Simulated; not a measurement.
# DyRuC: further runs on a relaxed guess

This session takes a relaxed cell of DyRuC and sets out to see whether it has a gap, which orbitals make up the states near it and how charge is shared.

Program: an electronic-structure code. Level of theory: DFT PBE, scalar-relativistic, plane waves, PAW; 4f electrons in the core of a trivalent norm-conserving potential. These are calculated values, not measurements.

1 further run of the same task is left out (set aside as unsound or not needed). Runs told in other sessions of the task aren't counted.

## 1. Starting point

The structure is hexagonal, space group P-6m2 (No. 187). Conventional cell: a = 3.496 Å, b = 3.496 Å, c = 4.428 Å, α = 90.00°, β = 90.00°, γ = 120.00°. Dy (site symmetry -6m2) is surrounded by 6 Ru at 3.00 Å and 6 C at 3.00 Å. Around Ru (site symmetry -6m2) lie 3 C at 2.02 Å. Around C (site symmetry -6m2) lie 3 Ru at 2.02 Å and 6 Dy at 3.00 Å.

As a file:

```
CELL_PARAMETERS angstrom
3.49647 0.00000 0.00000
-1.74823 3.02803 0.00000
0.00000 0.00000 4.42790
ATOMIC_POSITIONS crystal
Dy 0.00000 0.00000 0.00000
Ru 0.33333 0.66667 0.50000
C 0.66667 0.33333 0.50000
```

It is the end of an earlier relaxation with the same method, from a database cell with other species swapped in; it is a trial structure. At a tolerance of 0.05 Å it has space group P-6m2 (No. 187); it has 15.63 Å³/atom, an uncorrected energy of -0.05 eV/atom over the elements.

## 2. Bands, states and charges

The input, input.yaml:

```yaml
crystal:
  lattice:
    - [3.4964684593, 0.0, 0.0]
    - [-1.7482342297, 3.0280305093, 0.0]
    - [0.0, 0.0, 4.4278993159]
  atoms:
    - { symbol: Dy, position: [0.0, 0.0, 0.0] }
    - { symbol: Ru, position: [0.3333333333, 0.6666666667, 0.5] }
    - { symbol: C, position: [0.6666666667, 0.3333333333, 0.5] }
basis:
  ecutwfc: 630
kpoints:
  mp_grid: { grid: [18, 18, 10] }
  band_path:
    path:
      - [[0.0, 0.0, 0.0], [0.5, 0.0, 0.0], [0.33333333, 0.33333333, 0.0], [0.0, 0.0, 0.0], [0.0, 0.0, 0.5], [0.5, 0.0, 0.5], [0.33333333, 0.33333333, 0.5], [0.0, 0.0, 0.5]]
      - [[0.5, 0.0, 0.5], [0.5, 0.0, 0.0]]
      - [[0.33333333, 0.33333333, 0.5], [0.33333333, 0.33333333, 0.0]]
    npoints: 14
hamiltonian:
  xc: pbe
  pseudopotentials:
    kind: paw
    paw: { Dy: "pseudopotentials/pbe/nc/lanthanide_3plus/Dy.nc.paw" }
scf:
  occupations: { method: gaussian, width: 0.1 }
  n_extra_bands: 7
output:
  forces: true
  stress: true
  eigenvalues: true
  populations: true
  dos: { projected: true, de: 0.02, nscf_kmesh: { grid: [22, 22, 12] } }
  bader: true
```

Command:

```bash
> dft run input.yaml --threads 1 --pin off --max-ram 2560MiB --backend cpu --events-out ev --progress --plain --runs-dir out
```

The log of the run:

```text
Error: output.bader: true with hamiltonian.pseudopotentials: <unaugmented record beside PAW files> — this reads the all-electron partial waves of every species, and a norm-conserving record has none; drop the request, or put every species on PAW files
```

Run time: 0.13 s. Hardware: 1 thread of Intel Xeon at 2.70GHz, shared host; peak memory 0.082 GiB.

The program refused the input.

## 3. Static run: bands, density of states and charges

input.yaml: that of step 2 with these lines changed.

```diff
@@ -13,8 +13,2 @@
   mp_grid: { grid: [18, 18, 10] }
-  band_path:
-    path:
-      - [[0.0, 0.0, 0.0], [0.5, 0.0, 0.0], [0.33333333, 0.33333333, 0.0], [0.0, 0.0, 0.0], [0.0, 0.0, 0.5], [0.5, 0.0, 0.5], [0.33333333, 0.33333333, 0.5], [0.0, 0.0, 0.5]]
-      - [[0.5, 0.0, 0.5], [0.5, 0.0, 0.0]]
-      - [[0.33333333, 0.33333333, 0.5], [0.33333333, 0.33333333, 0.0]]
-    npoints: 14
 hamiltonian:
@@ -33,2 +27,6 @@
   dos: { projected: true, de: 0.02, nscf_kmesh: { grid: [22, 22, 12] } }
-  bader: true
+  bader: false
+  write_density: true
+  write_potential: true
+  elf: true
+  volumetric_format: npy
```

Command:

```bash
> dft run input.yaml --threads 1 --pin off --max-ram 2560MiB --backend cpu --events-out ev --progress --plain --runs-dir out
```

The log of the run:

```text
Warning: RAYON_NUM_THREADS=1 ignored (pool sized by the plan → 1); use --threads N
Dy: read from a norm-conserving record beside PAW files; such a site has no one-centre terms, and under a hybrid no exact exchange with its core (scaled_semilocal), whatever hamiltonian.pseudopotentials.frozen_core_exchange says
scf.n_extra_bands = 7 over 16 filled bands (N_el = 31.0): the run solves 23 bands
Engine: dft, x86_64-unknown-linux-gnu
Pseudopotentials: kind: paw
Pseudopotential: Dy, nc, valence charge 11, recommended cutoff 625.861884 eV (normal), <dir>
Pseudopotential: Ru, paw, valence charge 16, recommended cutoff 420 eV (normal), Ru.paw
Pseudopotential: C, paw, valence charge 4, recommended cutoff 420 eV (normal), C.paw
Functional definition: PBE
  parameter kappa = 0.804
  parameter beta = 0.06672455060314922
  exchange = pbe_x(kappa = kappa, mu = beta*pi^2/3)
  correlation = pbe_c(beta = beta)
Crystal: 3 atoms, lattice volume = 46.880 Å³
Basis set: ecut = 630 eV, 1657 PW (Γ), exchange–correlation on 60×60×80 points (8 copies of the dense FFT grid, shifted against one another)
Bands: 23, of which v1, the nominal top of the filled ones, is band 16 counted from 1 (15 counted from 0)
Symmetry: 12 space group operations
Space group: P-6m2 (ITA 187), of the structure as read, at distance tolerance 3.6e-5 Å
k-points: 222 of 3240 (time reversal used)
Non-local potential: Dy, projectors of the file, l = 0: 2, l = 1: 2, l = 2: 2, l = 3: 1
Non-local potential: Ru, projectors of the file, l = 0: 3, l = 1: 2, l = 2: 2, l = 3: 1
Non-local potential: C, projectors of the file, l = 0: 2, l = 1: 2, l = 2: 1
PAW form: soft (Blöchl's): semilocal exchange-correlation on the pseudo side does not see the compensation charge
PAW one-centre angular grid: Ru, 590 points (default); XC on 64 Gauss nodes
PAW one-centre angular grid: C, 110 points (default); XC on 64 Gauss nodes
Initial density: superposition of atomic densities (chi_scale 0.1, normalization cell, long waves kept (reshape's long-wave potential 0.00 eV rms))
Initial wavefunctions: pseudopotential atomic-orbital guess
Functional: x = pbe(κ = 0.804, μ = 0.2195149727645171), c = pbe(β = 0.06672455060314922)
SCF iter   1: F=—  HF=-7315.802983 eV  |F-HF|=—  |Δ(HF+E_count)|=         —  Δρ=2.06e-1  dr2=3.69e1  ethr=3.10e-3  ⟨swp⟩=5.9  Hψ=24057  notcnv=0  defer=15
preconditioner: auto → Kerker (q_TF=auto, 2.547 Å⁻¹)  [metal: Δε(μ)=0.008 eV  Ē_g=7.529 eV  σ=0.100 eV  W_gap=0.04  n_scr=20 (ndim 8)  ℏωp=21.0 eV  f_vac=0.000  D(μ)=2.09/eV (n_scr^D=22)]
SCF iter   2: F=—  HF=-7311.966665 eV  |F-HF|=—  |Δ(HF+E_count)|=    3.84e0  Δρ=9.72e-2  dr2=7.70e0  ethr=3.10e-3  ⟨swp⟩=3.0  Hψ=12590  notcnv=0  defer=354
SCF iter   3: F=—  HF=-7310.925923 eV  |F-HF|=—  |Δ(HF+E_count)|=    1.04e0  Δρ=1.12e-2  dr2=3.70e-2  ethr=3.10e-3  ⟨swp⟩=3.9  Hψ=12439  notcnv=0  defer=376
SCF iter   4: F=—  HF=-7310.928845 eV  |F-HF|=—  |Δ(HF+E_count)|=   2.92e-3  Δρ=2.98e-3  dr2=3.09e-3  ethr=1.19e-4  ⟨swp⟩=2.4  Hψ=9394  notcnv=0  defer=364
SCF iter   5: F=—  HF=-7310.928862 eV  |F-HF|=—  |Δ(HF+E_count)|=   1.69e-5  Δρ=1.02e-3  dr2=3.93e-4  ethr=9.98e-6  ⟨swp⟩=2.7  Hψ=8654  notcnv=0  defer=364
SCF iter   6: F=—  HF=-7310.928880 eV  |F-HF|=—  |Δ(HF+E_count)|=   1.80e-5  Δρ=4.01e-4  dr2=9.64e-5  ethr=1.27e-6  ⟨swp⟩=2.5  Hψ=8190  notcnv=0  defer=364
SCF iter   7: F=—  HF=-7310.928878 eV  |F-HF|=—  |Δ(HF+E_count)|=   2.50e-6  Δρ=7.97e-5  dr2=4.09e-6  ethr=3.11e-7  ⟨swp⟩=3.0  Hψ=7916  notcnv=0  defer=364
SCF iter   8: F=—  HF=-7310.928878 eV  |F-HF|=—  |Δ(HF+E_count)|=   1.88e-7  Δρ=3.38e-5  dr2=8.36e-7  ethr=1.32e-8  ⟨swp⟩=2.6  Hψ=7162  notcnv=0  defer=364
SCF iter   9: F=-7310.928877 eV  HF=-7310.928877 eV  |F-HF|=2.20e-8  |Δ(HF+E_count)|=   1.35e-7  Δρ=7.91e-6  dr2=4.95e-8  ethr=3.23e-10  ⟨swp⟩=18.3  Hψ=46627  notcnv=0
SCF 1 converged in 9 iterations: F = -7310.928877 eV  dr2 = 4.95e-8
NSCF: frozen V_eff on 364 k-points
SCF converged after 9 iterations
Free energy (F): -7310.928877 eV
Harris-Foulkes:  -7310.928877 eV  (|F-HF|=2.20e-8)
Internal energy: -7310.919607 eV  (E = F + TS)
E sigma→0 (E₀):  -7310.924242 eV
Entropy (-TS):   -0.009270 eV (-3.090 meV/atom)
Fermi energy:    15.747216 eV
--- Per-component energies (eV) ---
  E_band       = -216.376500
  E_kinetic    = 891.322755
  E_local      = -2387.730516  (includes V_loc(G=0)·N_el)
  E_nonlocal   = 394.313538
  E_hartree    = 807.267638
  E_xc         = -537.037996
  E_vxc        = -500.577759  (∫ρ·V_xc dr)
  E_paw        = -3559.720888  (= ΣΔE_a)
  E_vpaw       = -228.237697  (= ΣTr[D̂ρ^β])
  E_aug_tail   = 0.000071  (compensation charges beyond the density's cutoff)
  E_ewald      = -2919.334209
  E_smearing   = -0.009270  (= −TS)
  E_closure    = 0.000000  (closes the sum)
  Σ components = -7310.928877   (vs F -7310.928877, Δ=0.00e0)
--- Forces (eV/Å), atoms counted from 1 ---
  atom   1  Dy     0.00000000    -0.00000000     0.00000000
  atom   2  Ru     0.00000000    -0.00000000     0.00000000
  atom   3  C      0.00000000    -0.00000000     0.00000000
  max |Σ_I F_I| component: 5.00e-16 eV/Å
--- Stress (GPa, compression-positive) ---
        0.003948       0.000000      -0.000000
        0.000000       0.003948       0.000000
       -0.000000       0.000000      -0.039069
  P = ⅓ Tr σ = -0.0104 GPa (-0.104 kbar)
--- Band table (eV; the first three rows and the last of 222) ---
  k-point 0: bands = ["-57.1990", "-31.7397", "-27.3992", "-27.3992", "-26.9161", "-7.5910", "-7.3071", "-7.3071", "3.3748", "9.8707", "9.8707", "11.1475", "13.2260", "13.8323", "13.8323", "16.6622", "17.4574", "17.4574", "18.4606", "20.1589", "20.1589", "21.6919", "21.6919"]
  k-point 1: bands = ["-57.1990", "-31.7401", "-27.3991", "-27.3991", "-26.9152", "-7.6016", "-7.3071", "-7.3071", "3.4244", "9.8581", "9.8581", "11.0810", "13.2617", "13.8100", "13.8100", "16.6807", "17.5101", "17.5101", "18.4957", "20.2288", "20.2288", "21.6521", "21.6521"]
  k-point 2: bands = ["-57.1990", "-31.7412", "-27.3991", "-27.3991", "-26.9129", "-7.6287", "-7.3069", "-7.3069", "3.5574", "9.8262", "9.8262", "10.8926", "13.3961", "13.7458", "13.7458", "16.6601", "17.6915", "17.6915", "18.6455", "20.3520", "20.3520", "21.5491", "21.5491"]
  k-point 221: bands = ["-57.1946", "-31.6877", "-27.4527", "-27.4461", "-26.9081", "-7.7474", "-7.7218", "-7.5323", "4.8378", "10.9469", "10.9614", "12.6854", "12.7343", "13.0493", "13.4371", "15.2874", "16.0027", "16.3557", "19.5560", "20.2078", "20.3984", "21.7831", "23.3724"]
--- Löwdin populations: 3 sites ---
  site symbol       q [e]
     0     Dy     10.6810
     1     Ru     15.6713
     2      C      4.5433
  spilling = 0.003365 (of n_electrons = 31.000000)
```

Run time: 95 s. Hardware: 1 thread of Intel Xeon at 2.70GHz, shared host; peak memory 0.74 GiB.

Site by site:

```
atom  Löwdin electrons
 Dy1             10.68
 Ru2             15.67
  C3              4.54
```

Counts of states by energy window (eV from the Fermi level), total and by projection:

| from | to | total | Dy 5d | Ru 4d | C 2p |
| --- | --- | --- | --- | --- | --- |
| -6 | -5 | 2.67 | 0.23 | 1.07 | 1.10 |
| -5 | -4 | 1.93 | 0.17 | 0.82 | 0.78 |
| -4 | -3 | 1.43 | 0.14 | 0.63 | 0.51 |
| -3 | -2 | 3.69 | 0.50 | 2.80 | 0.15 |
| -2 | -1 | 1.27 | 0.23 | 0.75 | 0.15 |
| -1 | 0 | 1.50 | 0.64 | 0.51 | 0.19 |
| 0 | 1 | 2.94 | 1.33 | 0.90 | 0.44 |
| 1 | 2 | 1.50 | 0.75 | 0.37 | 0.26 |
| 2 | 3 | 1.11 | 0.57 | 0.21 | 0.22 |
| 3 | 4 | 1.56 | 0.70 | 0.26 | 0.29 |
| 4 | 5 | 2.97 | 1.64 | 0.42 | 0.35 |

The solved bands begin to run out at 5.8 eV, so nothing above is shown.

Below -6 eV lie 19 or so more states.

Density in a lattice plane of the grid's cell (edges 3.50 and 3.50 Å, at 0.500 of the third edge), which holds Ru and C.

Values in e/Å³, 12 rows by 12 columns:
```
 0.11  0.15  0.24  0.58  1.39  2.26  2.24  1.25  0.49  0.24  0.14  0.12
 0.16  0.24  0.54  2.12  4.77  5.89  4.76  2.12  0.54  0.24  0.16  0.14
 0.26  0.58  2.12  6.00  8.84  8.71  6.01  2.15  0.49  0.27  0.22  0.22
 0.47  1.39  4.77  8.84 10.12  8.84  4.77  1.39  0.47  0.38  0.37  0.38
 0.77  2.26  5.89  8.71  8.84  5.91  2.24  0.87  0.69  0.73  0.73  0.68
 0.95  2.24  4.76  6.01  4.77  2.24  0.95  0.97  1.22  1.32  1.22  0.97
 0.77  1.25  2.12  2.15  1.39  0.87  0.97  1.44  1.66  1.67  1.45  0.96
 0.47  0.49  0.54  0.49  0.47  0.69  1.22  1.66  1.58  1.66  1.22  0.69
 0.26  0.24  0.24  0.27  0.38  0.73  1.32  1.67  1.66  1.30  0.73  0.40
 0.16  0.14  0.16  0.22  0.37  0.73  1.22  1.45  1.22  0.73  0.37  0.22
 0.12  0.12  0.14  0.22  0.38  0.68  0.97  0.96  0.69  0.40  0.22  0.15
 0.10  0.11  0.16  0.26  0.47  0.77  0.95  0.77  0.47  0.26  0.16  0.12
```
Columns run along the first of these edges and rows up along the second, over one cell in 12 and 12 even steps from the bottom left corner. Atoms in the plane (fractional): Ru at (0.33, 0.67), C at (0.67, 0.33).

ELF in the same plane.

Ten even steps from ' ' (0.06) to '@' (0.80):
```
................::----====----::................
............::--==++******++==::................
..........::==**##########**++--..........::::::
........--++############%%##++--........::::::::
::....--++######**++**##%%##++--....::--------::
::..::==##%%##++--==++##%%**==::..::--==++++==--
::::==**%%##++--::==**####++--::--++**######++==
----++**%%##++==++**####**==--==**##%%%%%%%%##++
--==++##%%############++====++##@@@@@@@@@@@@%%**
====++**%%%%%%%%%%**++====**%%@@@@@@%%@@@@@@%%**
----==++######**++==--==##@@@@@@##++**##@@@@%%**
--::----======--::--==##@@@@%%++::::--**@@@@%%**
::::..::::::::::::==**%%@@%%++..    --##@@@@##++
::............::--**%%@@@@**--..  ::++%%@@%%**==
::..........::--++##%%@@%%**==--==**%%@@@@##++--
..........::--==**%%@@@@@@%%####%%%%@@%%%%**==::
..........::--++**%%%%@@@@@@@@@@@@@@%%##**==--::
........::::--==**##%%%%@@@@@@@@%%##**++==--::::
........::::----==++****####****++==----::::::..
............::::::::----==----::::::::..........
```
Columns run along the first of these edges and rows up along the second, over one cell in 24 and 20 even steps from the bottom left corner. Atoms in the plane (fractional): Ru at (0.33, 0.67), C at (0.67, 0.33).

Both are smooth fields of the valence electrons: close to the nuclei they are not physical.

Maxima of ELF outside the ion cores: 0.81 on the C–Ru line, 0.7 Å from C; 0.53 between the atoms, 1.8 Å from Ru.

## 4. Variant: n_extra_bands 8

input.yaml: that of step 3 with these lines changed.

```diff
@@ -20,13 +20,6 @@
   occupations: { method: gaussian, width: 0.1 }
-  n_extra_bands: 7
+  n_extra_bands: 8
 output:
   forces: true
+  eigenvalues: true
   stress: true
-  eigenvalues: true
-  populations: true
-  dos: { projected: true, de: 0.02, nscf_kmesh: { grid: [22, 22, 12] } }
-  bader: false
-  write_density: true
-  write_potential: true
-  elf: true
-  volumetric_format: npy
```

Command:

```bash
> dft run input.yaml --threads 1 --pin off --max-ram 2560MiB --backend cpu --events-out ev --progress --plain --runs-dir out
```

The log of the run, cut to the lines that bear on the results:

```text
Warning: RAYON_NUM_THREADS=1 ignored (pool sized by the plan → 1); use --threads N
Dy: read from a norm-conserving record beside PAW files; such a site has no one-centre terms, and under a hybrid no exact exchange with its core (scaled_semilocal), whatever hamiltonian.pseudopotentials.frozen_core_exchange says
scf.n_extra_bands = 8 over 16 filled bands (N_el = 31.0): the run solves 24 bands
[...]
[... 5 set-up lines as earlier in the session ...]
[...]
Crystal: 3 atoms, lattice volume = 46.880 Å³
Basis set: ecut = 630 eV, 1657 PW (Γ), exchange–correlation on 60×60×80 points (8 copies of the dense FFT grid, shifted against one another)
[...]
k-points: 222 of 3240 (time reversal used)
[...]
SCF iter   1: F=—  HF=-7315.802497 eV  |F-HF|=—  |Δ(HF+E_count)|=         —  Δρ=2.06e-1  dr2=3.69e1  ethr=3.10e-3  ⟨swp⟩=5.9  Hψ=25024  notcnv=0  defer=123
[...]
SCF iter   9: F=-7310.928877 eV  HF=-7310.928877 eV  |F-HF|=2.84e-8  |Δ(HF+E_count)|=   1.39e-7  Δρ=8.02e-6  dr2=5.38e-8  ethr=3.23e-10  ⟨swp⟩=11.5  Hψ=34428  notcnv=0
[...]
SCF converged after 9 iterations
Free energy (F): -7310.928877 eV
[...]
E sigma→0 (E₀):  -7310.924242 eV
Entropy (-TS):   -0.009270 eV (-3.090 meV/atom)
Fermi energy:    15.747206 eV
[...]
--- Forces (eV/Å), atoms counted from 1 ---
  atom   1  Dy     0.00000000    -0.00000000     0.00000000
  atom   2  Ru     0.00000000    -0.00000000     0.00000000
  atom   3  C      0.00000000     0.00000000     0.00000000
[...]
--- Stress (GPa, compression-positive) ---
        0.004012       0.000000      -0.000000
        0.000000       0.004012       0.000000
       -0.000000       0.000000      -0.039153
  P = ⅓ Tr σ = -0.0104 GPa (-0.104 kbar)
--- Band table (eV; the first three rows and the last of 222) ---
[... band rows left out ...]
[...]
```

Wall time 42 s (1 thread of Intel Xeon at 2.70GHz, shared host); peak memory 0.68 GiB.

```
    run     ending  energy change  pressure (GPa)  gap (eV)  force (eV/Å)  cycles  time
 step 3  converged              0             0.0      0.00          0.00       9  95 s
variant  converged   0.0 meV/atom             0.0      0.00          0.00       9  42 s
```

Energy and cycle count are those of the reference, so the change (band count) left the result and the number of cycles as they were.

## 5. What came out

```
                 quantity                 value
                      gap          none (metal)
states at the Fermi level  2.01 per eV per cell
```

There is no gap at this level. Of the projected weight within 0.25 eV of the Fermi level, the largest part is Dy 5d (43 %) and Ru 4d (37 %). Spin-orbit coupling is left out, which matters for the bands of Dy. The lanthanide's 4f electrons sit in the core of its potential, so it is trivalent by construction and shows no f bands or moments.

